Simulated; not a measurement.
# BeH₂+ (doublet): correlated methods under varied settings at distance Be1–H2 = 1.562 Å, part 2 of 3

Gaussian basis; the settings change from run to run. Earlier steps stand in the parts before.

## 5. MRCISD+Q(relaxed)(3,6)/def2-SVP

File in.yaml:

```yaml
crystal:
  periodic: [false, false, false]
  atoms:
    - {symbol: Be, position_ang: [0.000000, -0.206167, 0.008975]}
    - {symbol: H, position_ang: [0.000000, 0.978842, -1.008668]}
    - {symbol: H, position_ang: [0.000000, 0.864536, 0.928420]}
basis:
  gaussian: {orbitals: def2-SVP}
total_charge: 1
magnetization: {spin_polarized: false, initial_magnetization: 1}
correlation: {method: fic_mrcisd_q_relaxed, electrons: outside_noble_gas, active_space: {window: {electrons: 3, orbitals: 6}, states: [{multiplicity: 2, weights: [1, 0.5, 1, 1]}, {multiplicity: 4, weights: [1]}]}}
```

The run is started by

```console
$ dft run in.yaml --threads 1 --pin off --events-out ev --progress --plain --max-ram 2393MiB
```

The program printed:

```text
Functional definition: HF
  name "HF"
  cite "Fock, Z. Phys. 61, 126 (1930) doi:10.1007/BF01340294"
  parent pbe
  exchange = exact_x
  correlation = 0
380 factors; integrals over basis functions are off by at most 2.0e-7 eV
mean field evaluation 1: about -417.1202 eV, gradient 5.4e0 eV
mean field evaluation 2: about -417.1204 eV, gradient 5.4e0 eV
mean field evaluation 4: about -417.4307 eV, gradient 5.8e-1 eV
mean field evaluation 8: about -417.4462 eV, gradient 2.3e-4 eV
mean field -417.44616066 eV, -15.3408634490 hartree, gradient 2.4e-6 eV, S^2 0.750000; 0 other end points of the search recorded, 0 dependent functions left out
reference -417.44616066 eV, -15.3408634490 hartree; 3, 2 occupied and 16, 17 virtual orbitals, 380 factors
state -418.27307239 eV, -15.3712518947 hartree
state -415.30518663 eV, -15.2621841046 hartree
state -414.38286902 eV, -15.2282895575 hartree
state -413.45235430 eV, -15.1940937725 hartree
contracted CI cycle   1: correlation 0.00000000 eV, 0.0000000000 hartree, residual 4.91e0 eV
contracted CI cycle   2: correlation -0.34214826 eV, -0.0125737167 hartree, residual 8.60e-1 eV
contracted CI cycle   3: correlation -0.35755611 eV, -0.0131399448 hartree, residual 4.43e-1 eV
contracted CI cycle   4: correlation -0.36245202 eV, -0.0133198661 hartree, residual 1.30e-1 eV
contracted CI cycle   5: correlation -0.36275126 eV, -0.0133308628 hartree, residual 4.28e-2 eV
contracted CI cycle   6: correlation -0.36278780 eV, -0.0133322056 hartree, residual 1.40e-2 eV
contracted CI cycle   7: correlation -0.36279183 eV, -0.0133323537 hartree, residual 4.88e-3 eV
contracted CI cycle   8: correlation -0.36279240 eV, -0.0133323749 hartree, residual 1.93e-3 eV
contracted CI cycle   9: correlation -0.36279250 eV, -0.0133323783 hartree, residual 7.69e-4 eV
state -418.27307239 eV, -15.3712518947 hartree; corrected -418.63855484 eV, -15.3846831268 hartree
contracted CI cycle   1: correlation -0.00000000 eV, -0.0000000000 hartree, residual 2.92e0 eV
contracted CI cycle   2: correlation -0.14712136 eV, -0.0054066104 hartree, residual 5.88e-1 eV
contracted CI cycle   3: correlation -0.15653378 eV, -0.0057525102 hartree, residual 3.61e-1 eV
contracted CI cycle   4: correlation -0.16041093 eV, -0.0058949930 hartree, residual 1.76e-1 eV
contracted CI cycle   5: correlation -0.19688192 eV, -0.0072352771 hartree, residual 4.42e0 eV
contracted CI cycle   6: correlation -0.16137993 eV, -0.0059306029 hartree, residual 3.53e-1 eV
contracted CI cycle   7: correlation -0.16263367 eV, -0.0059766771 hartree, residual 9.92e-2 eV
contracted CI cycle   8: correlation -0.16282382 eV, -0.0059836650 hartree, residual 8.82e-2 eV
contracted CI cycle   9: correlation -0.16241372 eV, -0.0059685940 hartree, residual 2.08e-1 eV
contracted CI cycle  10: correlation -0.16295033 eV, -0.0059883140 hartree, residual 1.82e-1 eV
contracted CI cycle  11: correlation -0.16324887 eV, -0.0059992855 hartree, residual 4.00e-2 eV
contracted CI cycle  12: correlation -0.16325114 eV, -0.0059993686 hartree, residual 2.82e-2 eV
contracted CI cycle  13: correlation -0.16324820 eV, -0.0059992606 hartree, residual 1.81e-2 eV
contracted CI cycle  14: correlation -0.16325727 eV, -0.0059995940 hartree, residual 1.79e-2 eV
contracted CI cycle  15: correlation -0.16326593 eV, -0.0059999122 hartree, residual 1.09e-2 eV
contracted CI cycle  16: correlation -0.16326628 eV, -0.0059999252 hartree, residual 6.86e-3 eV
contracted CI cycle  17: correlation -0.16326591 eV, -0.0059999117 hartree, residual 3.90e-3 eV
contracted CI cycle  18: correlation -0.16326637 eV, -0.0059999285 hartree, residual 5.13e-3 eV
contracted CI cycle  19: correlation -0.16326729 eV, -0.0059999623 hartree, residual 4.10e-3 eV
contracted CI cycle  20: correlation -0.16326731 eV, -0.0059999631 hartree, residual 2.97e-3 eV
contracted CI cycle  21: correlation -0.16326714 eV, -0.0059999568 hartree, residual 1.55e-3 eV
contracted CI cycle  22: correlation -0.16326718 eV, -0.0059999582 hartree, residual 8.84e-4 eV
contracted CI cycle  23: correlation -0.16326723 eV, -0.0059999600 hartree, residual 1.88e-3 eV
contracted CI cycle  24: correlation -0.16326724 eV, -0.0059999603 hartree, residual 1.48e-3 eV
contracted CI cycle  25: correlation -0.16326721 eV, -0.0059999595 hartree, residual 4.22e-4 eV
state -415.30518663 eV, -15.2621841046 hartree; corrected -415.46916689 eV, -15.2682102682 hartree
contracted CI cycle   1: correlation 0.00000000 eV, 0.0000000000 hartree, residual 4.62e0 eV
contracted CI cycle   2: correlation -0.31439245 eV, -0.0115537094 hartree, residual 7.45e-1 eV
contracted CI cycle   3: correlation -0.32787110 eV, -0.0120490406 hartree, residual 4.71e-1 eV
contracted CI cycle   4: correlation -0.34393585 eV, -0.0126394093 hartree, residual 6.85e-1 eV
contracted CI cycle   5: correlation -0.24540296 eV, -0.0090183924 hartree, residual 3.12e0 eV
contracted CI cycle   6: correlation -0.32504527 eV, -0.0119451934 hartree, residual 5.57e-1 eV
contracted CI cycle   7: correlation -0.32506082 eV, -0.0119457648 hartree, residual 5.24e-1 eV
contracted CI cycle   8: correlation -0.32827498 eV, -0.0120638830 hartree, residual 1.33e0 eV
contracted CI cycle   9: correlation -0.32355360 eV, -0.0118903754 hartree, residual 5.92e-1 eV
contracted CI cycle  10: correlation -0.32546569 eV, -0.0119606433 hartree, residual 5.52e-1 eV
contracted CI cycle  11: correlation -0.32546977 eV, -0.0119607933 hartree, residual 5.34e-1 eV
contracted CI cycle  12: correlation -0.32982325 eV, -0.0121207810 hartree, residual 1.80e0 eV
contracted CI cycle  13: correlation -0.32411809 eV, -0.0119111200 hartree, residual 4.87e-1 eV
contracted CI cycle  14: correlation -0.32552736 eV, -0.0119629097 hartree, residual 5.31e-1 eV
contracted CI cycle  15: correlation -0.32552883 eV, -0.0119629637 hartree, residual 5.21e-1 eV
contracted CI cycle  16: correlation -0.32076678 eV, -0.0117879617 hartree, residual 1.07e0 eV
contracted CI cycle  17: correlation -0.32443676 eV, -0.0119228311 hartree, residual 3.95e-1 eV
contracted CI cycle  18: correlation -0.32551162 eV, -0.0119623314 hartree, residual 4.55e-1 eV
contracted CI cycle  19: correlation -0.32580570 eV, -0.0119731387 hartree, residual 6.79e-1 eV
contracted CI cycle  20: correlation -0.32393670 eV, -0.0119044541 hartree, residual 2.67e-1 eV
contracted CI cycle  21: correlation -0.32500730 eV, -0.0119437978 hartree, residual 4.48e-1 eV
contracted CI cycle  22: correlation -0.32573639 eV, -0.0119705917 hartree, residual 5.53e-1 eV
contracted CI cycle  23: correlation -0.32305514 eV, -0.0118720573 hartree, residual 9.27e-1 eV
contracted CI cycle  24: correlation -0.32452283 eV, -0.0119259942 hartree, residual 1.94e-1 eV
contracted CI cycle  25: correlation -0.32990112 eV, -0.0121236427 hartree, residual 3.12e0 eV
contracted CI cycle  26: correlation -0.32993182 eV, -0.0121247708 hartree, residual 3.18e0 eV
contracted CI cycle  27: correlation -0.32455391 eV, -0.0119271361 hartree, residual 2.83e-1 eV
contracted CI cycle  28: correlation -0.32499043 eV, -0.0119431782 hartree, residual 2.67e-1 eV
contracted CI cycle  29: correlation -0.32427513 eV, -0.0119168913 hartree, residual 4.78e-1 eV
contracted CI cycle  30: correlation -0.32436918 eV, -0.0119203473 hartree, residual 5.03e-1 eV
contracted CI cycle  31: correlation -0.32485642 eV, -0.0119382532 hartree, residual 2.46e-1 eV
contracted CI cycle  32: correlation -0.32522745 eV, -0.0119518884 hartree, residual 4.20e-1 eV
contracted CI cycle  33: correlation -0.32479866 eV, -0.0119361306 hartree, residual 2.98e-1 eV
contracted CI cycle  34: correlation -0.32485790 eV, -0.0119383077 hartree, residual 3.44e-1 eV
contracted CI cycle  35: correlation -0.32508616 eV, -0.0119466959 hartree, residual 2.52e-1 eV
contracted CI cycle  36: correlation -0.32541120 eV, -0.0119586411 hartree, residual 4.19e-1 eV
contracted CI cycle  37: correlation -0.32505576 eV, -0.0119455787 hartree, residual 2.80e-1 eV
contracted CI cycle  38: correlation -0.32508094 eV, -0.0119465043 hartree, residual 3.25e-1 eV
contracted CI cycle  39: correlation -0.32531635 eV, -0.0119551553 hartree, residual 2.51e-1 eV
contracted CI cycle  40: correlation -0.32562128 eV, -0.0119663613 hartree, residual 3.21e-1 eV
contracted CI cycle  41: correlation -0.32529529 eV, -0.0119543814 hartree, residual 2.61e-1 eV
contracted CI cycle  42: correlation -0.32532877 eV, -0.0119556119 hartree, residual 3.10e-1 eV
contracted CI cycle  43: correlation -0.32567303 eV, -0.0119682632 hartree, residual 2.68e-1 eV
contracted CI cycle  44: correlation -0.32598847 eV, -0.0119798552 hartree, residual 4.15e-1 eV
contracted CI cycle  45: correlation -0.32565273 eV, -0.0119675169 hartree, residual 2.77e-1 eV
contracted CI cycle  46: correlation -0.32586180 eV, -0.0119752004 hartree, residual 4.11e-1 eV
contracted CI cycle  47: correlation -0.32633981 eV, -0.0119927668 hartree, residual 4.46e-1 eV
contracted CI cycle  48: correlation -0.32632864 eV, -0.0119923564 hartree, residual 3.92e-1 eV
contracted CI cycle  49: correlation -0.32635159 eV, -0.0119931998 hartree, residual 4.72e-1 eV
contracted CI cycle  50: correlation -0.32851172 eV, -0.0120725831 hartree, residual 1.50e0 eV
contracted CI cycle  51: correlation -0.32915147 eV, -0.0120960934 hartree, residual 1.56e0 eV
contracted CI cycle  52: correlation -0.32731811 eV, -0.0120287187 hartree, residual 5.79e-1 eV
contracted CI cycle  53: correlation -0.33034159 eV, -0.0121398295 hartree, residual 2.02e0 eV
contracted CI cycle  54: correlation -0.32134769 eV, -0.0118093098 hartree, residual 1.69e0 eV
contracted CI cycle  55: correlation -0.32149744 eV, -0.0118148129 hartree, residual 1.78e0 eV
contracted CI cycle  56: correlation -0.33112325 eV, -0.0121685550 hartree, residual 1.09e0 eV
contracted CI cycle  57: correlation -0.31947952 eV, -0.0117406558 hartree, residual 2.11e0 eV
contracted CI cycle  58: correlation -0.32411569 eV, -0.0119110319 hartree, residual 8.37e-1 eV
contracted CI cycle  59: correlation -0.32419019 eV, -0.0119137698 hartree, residual 9.17e-1 eV
contracted CI cycle  60: correlation -0.29784194 eV, -0.0109454892 hartree, residual 3.40e0 eV
contracted CI cycle  61: correlation -0.32289766 eV, -0.0118662702 hartree, residual 8.90e-1 eV
contracted CI cycle  62: correlation -0.32464170 eV, -0.0119303622 hartree, residual 5.05e-1 eV
contracted CI cycle  63: correlation -0.32736158 eV, -0.0120303163 hartree, residual 1.28e0 eV
contracted CI cycle  64: correlation -0.32335446 eV, -0.0118830571 hartree, residual 4.60e-1 eV
contracted CI cycle  65: correlation -0.32474275 eV, -0.0119340758 hartree, residual 3.19e-1 eV
contracted CI cycle  66: correlation -0.32475397 eV, -0.0119344884 hartree, residual 2.93e-1 eV
contracted CI cycle  67: correlation -0.32431023 eV, -0.0119181810 hartree, residual 2.33e-1 eV
contracted CI cycle  68: correlation -0.32482199 eV, -0.0119369881 hartree, residual 2.32e-1 eV
contracted CI cycle  69: correlation -0.32512436 eV, -0.0119480997 hartree, residual 1.82e-1 eV
contracted CI cycle  70: correlation -0.32506749 eV, -0.0119460100 hartree, residual 1.59e-1 eV
contracted CI cycle  71: correlation -0.32513227 eV, -0.0119483906 hartree, residual 1.89e-1 eV
contracted CI cycle  72: correlation -0.32554494 eV, -0.0119635558 hartree, residual 2.88e-1 eV
contracted CI cycle  73: correlation -0.32607512 eV, -0.0119830396 hartree, residual 3.48e-1 eV
contracted CI cycle  74: correlation -0.32551691 eV, -0.0119625258 hartree, residual 3.11e-1 eV
contracted CI cycle  75: correlation -0.32576983 eV, -0.0119718206 hartree, residual 4.73e-1 eV
contracted CI cycle  76: correlation -0.33045358 eV, -0.0121439450 hartree, residual 1.34e0 eV
contracted CI cycle  77: correlation -0.32515425 eV, -0.0119491984 hartree, residual 6.81e-1 eV
contracted CI cycle  78: correlation -0.32544224 eV, -0.0119597816 hartree, residual 5.61e-1 eV
contracted CI cycle  79: correlation -0.31665643 eV, -0.0116369091 hartree, residual 2.32e0 eV
contracted CI cycle  80: correlation -0.32330283 eV, -0.0118811598 hartree, residual 3.53e-1 eV
contracted CI cycle  81: correlation -0.32471911 eV, -0.0119332072 hartree, residual 5.25e-1 eV
contracted CI cycle  82: correlation -0.31977451 eV, -0.0117514964 hartree, residual 2.32e0 eV
contracted CI cycle  83: correlation -0.32344658 eV, -0.0118864425 hartree, residual 1.29e-1 eV
contracted CI cycle  84: correlation -0.32402128 eV, -0.0119075624 hartree, residual 3.22e-1 eV
contracted CI cycle  85: correlation -0.32405981 eV, -0.0119089785 hartree, residual 4.17e-1 eV
contracted CI cycle  86: correlation -0.32372056 eV, -0.0118965111 hartree, residual 6.55e-2 eV
contracted CI cycle  87: correlation -0.32399817 eV, -0.0119067131 hartree, residual 2.80e-1 eV
contracted CI cycle  88: correlation -0.32416903 eV, -0.0119129921 hartree, residual 2.84e-1 eV
contracted CI cycle  89: correlation -0.32414560 eV, -0.0119121311 hartree, residual 2.25e-1 eV
contracted CI cycle  90: correlation -0.32434962 eV, -0.0119196287 hartree, residual 4.42e-1 eV
contracted CI cycle  91: correlation -0.33550278 eV, -0.0123294998 hartree, residual 4.15e0 eV
contracted CI cycle  92: correlation -0.32976191 eV, -0.0121185266 hartree, residual 3.36e0 eV
contracted CI cycle  93: correlation -0.33005495 eV, -0.0121292958 hartree, residual 3.24e0 eV
contracted CI cycle  94: correlation -0.32244288 eV, -0.0118495573 hartree, residual 4.43e-1 eV
contracted CI cycle  95: correlation -0.32248380 eV, -0.0118510612 hartree, residual 3.77e-1 eV
contracted CI cycle  96: correlation -0.32248351 eV, -0.0118510502 hartree, residual 3.70e-1 eV
contracted CI cycle  97: correlation -0.32131356 eV, -0.0118080554 hartree, residual 4.88e-1 eV
contracted CI cycle  98: correlation -0.32179906 eV, -0.0118258975 hartree, residual 3.23e-1 eV
contracted CI cycle  99: correlation -0.32172550 eV, -0.0118231940 hartree, residual 2.66e-1 eV
contracted CI cycle 100: correlation -0.32215139 eV, -0.0118388452 hartree, residual 1.95e-1 eV
contracted CI cycle 101: correlation -0.32128644 eV, -0.0118070587 hartree, residual 4.94e-1 eV
contracted CI cycle 102: correlation -0.30634121 eV, -0.0112578317 hartree, residual 3.90e0 eV
contracted CI cycle 103: correlation -0.32121353 eV, -0.0118043794 hartree, residual 3.97e-1 eV
contracted CI cycle 104: correlation -0.32011370 eV, -0.0117639614 hartree, residual 9.17e-1 eV
contracted CI cycle 105: correlation -0.32208464 eV, -0.0118363922 hartree, residual 2.56e-1 eV
contracted CI cycle 106: correlation -0.32268452 eV, -0.0118584375 hartree, residual 1.51e-1 eV
contracted CI cycle 107: correlation -0.32260482 eV, -0.0118555085 hartree, residual 1.05e-1 eV
contracted CI cycle 108: correlation -0.32266440 eV, -0.0118576979 hartree, residual 1.14e-1 eV
contracted CI cycle 109: correlation -0.32291851 eV, -0.0118670363 hartree, residual 1.94e-1 eV
contracted CI cycle 110: correlation -0.32348853 eV, -0.0118879843 hartree, residual 5.61e-1 eV
contracted CI cycle 111: correlation -0.32311240 eV, -0.0118741618 hartree, residual 2.04e-1 eV
contracted CI cycle 112: correlation -0.32206868 eV, -0.0118358056 hartree, residual 3.44e-1 eV
contracted CI cycle 113: correlation -0.32284617 eV, -0.0118643778 hartree, residual 1.45e-1 eV
contracted CI cycle 114: correlation -0.32265252 eV, -0.0118572615 hartree, residual 7.73e-2 eV
contracted CI cycle 115: correlation -0.32271684 eV, -0.0118596252 hartree, residual 5.27e-2 eV
contracted CI cycle 116: correlation -0.32271295 eV, -0.0118594820 hartree, residual 8.58e-2 eV
contracted CI cycle 117: correlation -0.32271316 eV, -0.0118594899 hartree, residual 7.91e-2 eV
contracted CI cycle 118: correlation -0.32277583 eV, -0.0118617929 hartree, residual 6.87e-2 eV
contracted CI cycle 119: correlation -0.32279823 eV, -0.0118626162 hartree, residual 7.62e-2 eV
contracted CI cycle 120: correlation -0.32279727 eV, -0.0118625809 hartree, residual 8.06e-2 eV
contracted CI cycle 121: correlation -0.32270242 eV, -0.0118590952 hartree, residual 6.39e-2 eV
contracted CI cycle 122: correlation -0.32274507 eV, -0.0118606625 hartree, residual 3.78e-2 eV
contracted CI cycle 123: correlation -0.32273689 eV, -0.0118603618 hartree, residual 2.63e-2 eV
contracted CI cycle 124: correlation -0.32274264 eV, -0.0118605734 hartree, residual 2.17e-2 eV
contracted CI cycle 125: correlation -0.32273949 eV, -0.0118604576 hartree, residual 4.21e-2 eV
contracted CI cycle 126: correlation -0.32274515 eV, -0.0118606657 hartree, residual 2.90e-2 eV
contracted CI cycle 127: correlation -0.32275458 eV, -0.0118610122 hartree, residual 2.69e-2 eV
contracted CI cycle 128: correlation -0.32273802 eV, -0.0118604036 hartree, residual 2.82e-1 eV
contracted CI cycle 129: correlation -0.32275400 eV, -0.0118609906 hartree, residual 3.05e-2 eV
contracted CI cycle 130: correlation -0.32274620 eV, -0.0118607040 hartree, residual 2.00e-2 eV
contracted CI cycle 131: correlation -0.32274723 eV, -0.0118607419 hartree, residual 1.46e-2 eV
contracted CI cycle 132: correlation -0.32274709 eV, -0.0118607367 hartree, residual 1.23e-2 eV
contracted CI cycle 133: correlation -0.32274817 eV, -0.0118607767 hartree, residual 7.33e-3 eV
contracted CI cycle 134: correlation -0.32276651 eV, -0.0118614506 hartree, residual 1.84e-1 eV
contracted CI cycle 135: correlation -0.32274932 eV, -0.0118608187 hartree, residual 6.26e-3 eV
contracted CI cycle 136: correlation -0.32275020 eV, -0.0118608511 hartree, residual 1.06e-2 eV
contracted CI cycle 137: correlation -0.32274973 eV, -0.0118608336 hartree, residual 1.40e-2 eV
contracted CI cycle 138: correlation -0.32274973 eV, -0.0118608338 hartree, residual 1.47e-2 eV
contracted CI cycle 139: correlation -0.32274860 eV, -0.0118607923 hartree, residual 7.58e-3 eV
contracted CI cycle 140: correlation -0.32274875 eV, -0.0118607977 hartree, residual 5.26e-3 eV
contracted CI cycle 141: correlation -0.32274871 eV, -0.0118607962 hartree, residual 7.14e-3 eV
contracted CI cycle 142: correlation -0.32274906 eV, -0.0118608092 hartree, residual 3.16e-3 eV
contracted CI cycle 143: correlation -0.32274933 eV, -0.0118608191 hartree, residual 4.92e-3 eV
contracted CI cycle 144: correlation -0.32274925 eV, -0.0118608162 hartree, residual 2.84e-3 eV
contracted CI cycle 145: correlation -0.32274938 eV, -0.0118608208 hartree, residual 4.43e-3 eV
contracted CI cycle 146: correlation -0.32274918 eV, -0.0118608137 hartree, residual 4.88e-3 eV
contracted CI cycle 147: correlation -0.32274980 eV, -0.0118608363 hartree, residual 2.93e-2 eV
contracted CI cycle 148: correlation -0.32274906 eV, -0.0118608092 hartree, residual 3.14e-3 eV
contracted CI cycle 149: correlation -0.32274916 eV, -0.0118608130 hartree, residual 6.27e-3 eV
contracted CI cycle 150: correlation -0.32274881 eV, -0.0118608001 hartree, residual 1.80e-2 eV
contracted CI cycle 151: correlation -0.32274917 eV, -0.0118608133 hartree, residual 1.51e-3 eV
contracted CI cycle 152: correlation -0.32274919 eV, -0.0118608138 hartree, residual 1.32e-3 eV
contracted CI cycle 153: correlation -0.32274919 eV, -0.0118608138 hartree, residual 1.39e-3 eV
contracted CI cycle 154: correlation -0.32274929 eV, -0.0118608177 hartree, residual 3.94e-3 eV
contracted CI cycle 155: correlation -0.32274915 eV, -0.0118608125 hartree, residual 1.77e-3 eV
contracted CI cycle 156: correlation -0.32274914 eV, -0.0118608121 hartree, residual 1.49e-3 eV
contracted CI cycle 157: correlation -0.32274915 eV, -0.0118608126 hartree, residual 1.32e-3 eV
contracted CI cycle 158: correlation -0.32274919 eV, -0.0118608141 hartree, residual 3.82e-3 eV
contracted CI cycle 159: correlation -0.32274920 eV, -0.0118608142 hartree, residual 4.40e-3 eV
contracted CI cycle 160: correlation -0.32274917 eV, -0.0118608133 hartree, residual 5.82e-4 eV
state -414.38286902 eV, -15.2282895575 hartree; corrected -414.70787515 eV, -15.2402333126 hartree
contracted CI cycle   1: correlation 0.00000000 eV, 0.0000000000 hartree, residual 2.96e0 eV
contracted CI cycle   2: correlation -0.16647532 eV, -0.0061178553 hartree, residual 6.53e-1 eV
contracted CI cycle   3: correlation -0.17458475 eV, -0.0064158711 hartree, residual 3.21e-1 eV
contracted CI cycle   4: correlation -0.17705081 eV, -0.0065064971 hartree, residual 1.08e-1 eV
contracted CI cycle   5: correlation -0.17725534 eV, -0.0065140137 hartree, residual 2.47e-2 eV
contracted CI cycle   6: correlation -0.17726832 eV, -0.0065144904 hartree, residual 1.08e-2 eV
contracted CI cycle   7: correlation -0.17727145 eV, -0.0065146057 hartree, residual 3.84e-3 eV
contracted CI cycle   8: correlation -0.17727202 eV, -0.0065146265 hartree, residual 1.87e-3 eV
contracted CI cycle   9: correlation -0.17727215 eV, -0.0065146313 hartree, residual 8.50e-4 eV
state -413.45235430 eV, -15.1940937725 hartree; corrected -413.63046670 eV, -15.2006392824 hartree
state -413.74452439 eV, -15.2048308251 hartree
contracted CI cycle   1: correlation 0.00000000 eV, 0.0000000000 hartree, residual 1.78e0 eV
contracted CI cycle   2: correlation -0.07512874 eV, -0.0027609301 hartree, residual 3.44e-1 eV
contracted CI cycle   3: correlation -0.07799791 eV, -0.0028663702 hartree, residual 9.30e-2 eV
contracted CI cycle   4: correlation -0.07823770 eV, -0.0028751824 hartree, residual 2.51e-2 eV
contracted CI cycle   5: correlation -0.07825460 eV, -0.0028758036 hartree, residual 7.02e-3 eV
contracted CI cycle   6: correlation -0.07825598 eV, -0.0028758544 hartree, residual 3.15e-3 eV
contracted CI cycle   7: correlation -0.07825631 eV, -0.0028758663 hartree, residual 1.09e-3 eV
contracted CI cycle   8: correlation -0.07825635 eV, -0.0028758678 hartree, residual 3.63e-4 eV
state -413.74452439 eV, -15.2048308251 hartree; corrected -413.82296507 eV, -15.2077134672 hartree
Total energy: -415.22987671 eV, -15.2594165162 hartree
```

Wall time 2.6 s (1 thread of Arm Neoverse V1, shared host).

From the report: 55 determinants; active occupations (of the averaged states) 1.45, 0.92, 0.36, 0.22, 0.03, 0.01.

[end of part 2 of 3]
